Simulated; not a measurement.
# Cu: tests of the settings

This session on Cu sets out to sweep the k-point mesh shifted by half a step.

Method: DFT r2SCAN, scalar-relativistic, plane waves, PAW.

## (1) Starting point

It takes space group I4/mmm (No. 139, tetragonal). Conventional cell: a = 2.886 Å, b = 2.886 Å, c = 2.752 Å, α = 90.00°, β = 90.00°, γ = 90.00°. Cu (site symmetry 4/mmm) has 10 Cu at 2.46 to 2.75 Å in its first shell of neighbours.

As a file:

```xyz
1
Lattice="-1.4428 1.4428 1.3761 1.4428 -1.4428 1.3761 1.4428 1.4428 -1.3761" Properties=species:S:1:pos:R:3 pbc="T T T"
Cu    0.0000    0.0000    0.0000
```

The structure comes from the Materials Project (structure only); it is used as listed.

## (2) The base run, which the others are set against

input.yaml

```yaml
crystal:
  lattice:
    - [-1.44279332, 1.44279332, 1.37608145]
    - [1.44279332, -1.44279332, 1.37608145]
    - [1.44279332, 1.44279332, -1.37608145]
  atoms:
    - { symbol: Cu, position: [0.0, 0.0, 0.0] }
basis:
  ecutwfc: 500
kpoints:
  mp_grid: { grid: [20, 20, 20] }
hamiltonian:
  xc: r2scan
scf:
  occupations: { method: gaussian, width: 0.1 }
output:
  forces: true
  stress: true
  eigenvalues: true
  populations: true
```

Its results, from an earlier run: -6631.1999 eV/atom at zero smearing, pressure 0.29 GPa, largest force 0.000 eV/Å, no gap on the mesh, in 7 SCF cycles and 4.8 s.

## (3) K-point mesh shifted by half a step: 12×12×12

Edit input.yaml of step 2 so:

```diff
@@ -10,3 +10,3 @@
 kpoints:
-  mp_grid: { grid: [20, 20, 20] }
+  mp_grid: { grid: [12, 12, 12], shift: [0.5, 0.5, 0.5] }
 hamiltonian:
@@ -19,2 +19 @@
   eigenvalues: true
-  populations: true
```

Launch:

```
dft run input.yaml --threads 1 --pin off --max-ram 2560MiB --backend cpu --events-out ev --progress --plain --runs-dir out
```

The program printed (excerpt; [...] marks lines left out):

```text
Warning: RAYON_NUM_THREADS=1 ignored (pool sized by the plan → 1); use --threads N
[...]
Pseudopotentials: kind: paw
Pseudopotential: Cu, paw, valence charge 19, recommended cutoff 500 eV (meta_gga), Cu.paw
Functional definition: r2SCAN
[...]
Crystal: 1 atoms, lattice volume = 11.458 Å³
Basis set: ecut = 500 eV, 313 PW (Γ), exchange–correlation on 72×72×72 points (64 copies of the dense FFT grid, shifted against one another)
Bands: 14, of which v1, the nominal top of the filled ones, is band 10 counted from 1 (9 counted from 0)
Symmetry: 16 space group operations
Space group: I4/mmm (ITA 139), of the structure as read, at distance tolerance 2.3e-5 Å
k-points: 159 of 1728
[...]
SCF iter   1: F=—  HF=-6631.233543 eV  |F-HF|=—  |Δ(HF+E_count)|=         —  Δρ=4.09e-2  dr2=1.05e-1  dr2_τ=7.38e-4  ethr=1.77e-3  ⟨swp⟩=5.1  Hψ=11107  notcnv=0
[...]
SCF iter   7: F=-6631.213795 eV  HF=-6631.213795 eV  |F-HF|=2.23e-9  |Δ(HF+E_count)|=   2.19e-8  Δρ=5.91e-6  dr2=2.14e-9  dr2_τ=4.21e-11  ethr=5.26e-10  ⟨swp⟩=5.9  Hψ=9579  notcnv=0
[...]
SCF converged after 7 iterations
Free energy (F): -6631.213795 eV
[...]
E sigma→0 (E₀):  -6631.213574 eV
Entropy (-TS):   -0.000442 eV (-0.442 meV/atom)
Fermi energy:    17.132773 eV
[...]
--- Forces (eV/Å), atoms counted from 1 ---
  atom   1  Cu     0.00000000     0.00000000    -0.00000000
[...]
--- Stress (GPa, compression-positive) ---
        0.642607       0.000000       0.000000
        0.000000       0.642607       0.000000
       -0.000000      -0.000000      -0.145212
  P = ⅓ Tr σ = 0.3800 GPa (3.800 kbar)
--- Band table (eV; the first three rows and the last of 159) ---
  k-point 0: bands = ["-99.2801", "-55.0489", "-55.0371", "-55.0335", "7.6792", "13.8055", "13.9552", "14.1584", "14.8750", "15.0597", "40.0111", "41.0863", "43.0796", "43.7475"]
[...]
```

It took 1.2 s on 1 thread of AMD EPYC 9R45 (Zen 5), shared host; peak memory 0.39 GiB.

This run gives -6631.2136 eV/atom at zero smearing, pressure 0.38 GPa and no gap on the mesh.

## (4) K-point mesh shifted by half a step set to 14×14×14

Edit input.yaml of step 3 so:

```diff
@@ -10,3 +10,3 @@
 kpoints:
-  mp_grid: { grid: [12, 12, 12], shift: [0.5, 0.5, 0.5] }
+  mp_grid: { grid: [14, 14, 14], shift: [0.5, 0.5, 0.5] }
 hamiltonian:
```

Launch:

```
dft run input.yaml --threads 1 --pin off --max-ram 2560MiB --backend cpu --events-out ev --progress --plain --runs-dir out
```

The program printed (excerpt; [...] marks lines left out):

```text
Warning: RAYON_NUM_THREADS=1 ignored (pool sized by the plan → 1); use --threads N
[...]
[... 3 set-up lines as earlier in the session ...]
[...]
Crystal: 1 atoms, lattice volume = 11.458 Å³
Basis set: ecut = 500 eV, 313 PW (Γ), exchange–correlation on 72×72×72 points (64 copies of the dense FFT grid, shifted against one another)
Bands: 14, of which v1, the nominal top of the filled ones, is band 10 counted from 1 (9 counted from 0)
[... 2 set-up lines as earlier in the session ...]
k-points: 240 of 2744
[...]
SCF iter   1: F=—  HF=-6631.229082 eV  |F-HF|=—  |Δ(HF+E_count)|=         —  Δρ=4.07e-2  dr2=1.04e-1  dr2_τ=7.36e-4  ethr=1.77e-3  ⟨swp⟩=5.1  Hψ=16776  notcnv=0
[...]
SCF iter   7: F=-6631.209644 eV  HF=-6631.209644 eV  |F-HF|=1.60e-9  |Δ(HF+E_count)|=   1.59e-8  Δρ=5.00e-6  dr2=1.51e-9  dr2_τ=3.28e-11  ethr=5.26e-10  ⟨swp⟩=5.8  Hψ=14220  notcnv=0
[...]
SCF converged after 7 iterations
Free energy (F): -6631.209644 eV
[...]
E sigma→0 (E₀):  -6631.209327 eV
Entropy (-TS):   -0.000633 eV (-0.633 meV/atom)
Fermi energy:    17.202085 eV
[...]
--- Forces (eV/Å), atoms counted from 1 ---
  atom   1  Cu     0.00000000     0.00000000     0.00000000
[...]
--- Stress (GPa, compression-positive) ---
        0.283074       0.000000       0.000000
        0.000000       0.283074       0.000000
        0.000000       0.000000       0.531482
  P = ⅓ Tr σ = 0.3659 GPa (3.659 kbar)
--- Band table (eV; the first three rows and the last of 240) ---
  k-point 0: bands = ["-99.2848", "-55.0491", "-55.0404", "-55.0377", "7.5663", "13.8123", "13.9688", "14.1119", "14.8753", "15.0651", "40.6261", "41.7068", "43.6654", "43.7923"]
[...]
```

Wall time 1.7 s (1 thread of AMD EPYC 9R45 (Zen 5), shared host); peak memory 0.41 GiB.

Read-out: -6631.2093 eV/atom at zero smearing, pressure 0.37 GPa and no gap on the mesh.

## (5) K-point mesh shifted by half a step set to 16×16×16

Edit input.yaml of step 4 so:

```diff
@@ -10,3 +10,3 @@
 kpoints:
-  mp_grid: { grid: [14, 14, 14], shift: [0.5, 0.5, 0.5] }
+  mp_grid: { grid: [16, 16, 16], shift: [0.5, 0.5, 0.5] }
 hamiltonian:
```

Launch:

```
dft run input.yaml --threads 1 --pin off --max-ram 2560MiB --backend cpu --events-out ev --progress --plain --runs-dir out
```

The program printed (excerpt; [...] marks lines left out):

```text
Warning: RAYON_NUM_THREADS=1 ignored (pool sized by the plan → 1); use --threads N
[...]
[... 3 set-up lines as earlier in the session ...]
[...]
Crystal: 1 atoms, lattice volume = 11.458 Å³
Basis set: ecut = 500 eV, 313 PW (Γ), exchange–correlation on 72×72×72 points (64 copies of the dense FFT grid, shifted against one another)
Bands: 14, of which v1, the nominal top of the filled ones, is band 10 counted from 1 (9 counted from 0)
[... 2 set-up lines as earlier in the session ...]
k-points: 344 of 4096
[...]
SCF iter   1: F=—  HF=-6631.226087 eV  |F-HF|=—  |Δ(HF+E_count)|=         —  Δρ=4.03e-2  dr2=1.02e-1  dr2_τ=7.31e-4  ethr=1.77e-3  ⟨swp⟩=5.2  Hψ=24018  notcnv=0
[...]
SCF iter   7: F=-6631.207007 eV  HF=-6631.207007 eV  |F-HF|=6.14e-9  |Δ(HF+E_count)|=  8.54e-10  Δρ=9.00e-6  dr2=5.63e-9  dr2_τ=6.50e-11  ethr=5.26e-10  ⟨swp⟩=5.8  Hψ=20256  notcnv=0
[...]
SCF converged after 7 iterations
Free energy (F): -6631.207007 eV
[...]
E sigma→0 (E₀):  -6631.206537 eV
Entropy (-TS):   -0.000941 eV (-0.941 meV/atom)
Fermi energy:    17.219339 eV
[...]
--- Forces (eV/Å), atoms counted from 1 ---
  atom   1  Cu     0.00000000     0.00000000     0.00000000
[...]
--- Stress (GPa, compression-positive) ---
        0.264702      -0.000000      -0.000000
       -0.000000       0.264702      -0.000000
       -0.000000      -0.000000       0.494610
  P = ⅓ Tr σ = 0.3413 GPa (3.413 kbar)
--- Band table (eV; the first three rows and the last of 344) ---
  k-point 0: bands = ["-99.2886", "-55.0504", "-55.0433", "-55.0408", "7.4925", "13.8149", "13.9766", "14.0823", "14.8748", "15.0689", "41.0760", "42.1395", "43.6341", "44.3194"]
[...]
```

Wall time 2.5 s (1 thread of AMD EPYC 9R45 (Zen 5), shared host); peak memory 0.43 GiB.

This run gives -6631.2065 eV/atom at zero smearing, pressure 0.34 GPa and no gap on the mesh.

## (6) Summary: the k-point mesh shifted by half a step

Energies are per atom, extrapolated to zero smearing, and count from the base run (20×20×20 mesh through Γ, Gaussian smearing of 0.1 eV). Pressure is positive in compression.

```csv
shifted mesh,ΔE (meV/atom),pressure (GPa),irreducible points,SCF cycles,CPU time
12×12×12,-13.7,0.38,159,7,1.2 s
14×14×14,-9.46,0.37,240,7,1.7 s
16×16×16,-6.67,0.34,344,7,2.5 s
```

Times: CPU seconds on a shared machine, a rough guide.

## (7) What came out

| quantity | value |
| --- | --- |
| largest energy shift, k-point mesh shifted by half a step | -13.7 meV/atom at 12×12×12 |

What this shows: The densest shifted mesh lands 6.67 meV/atom from the base run.
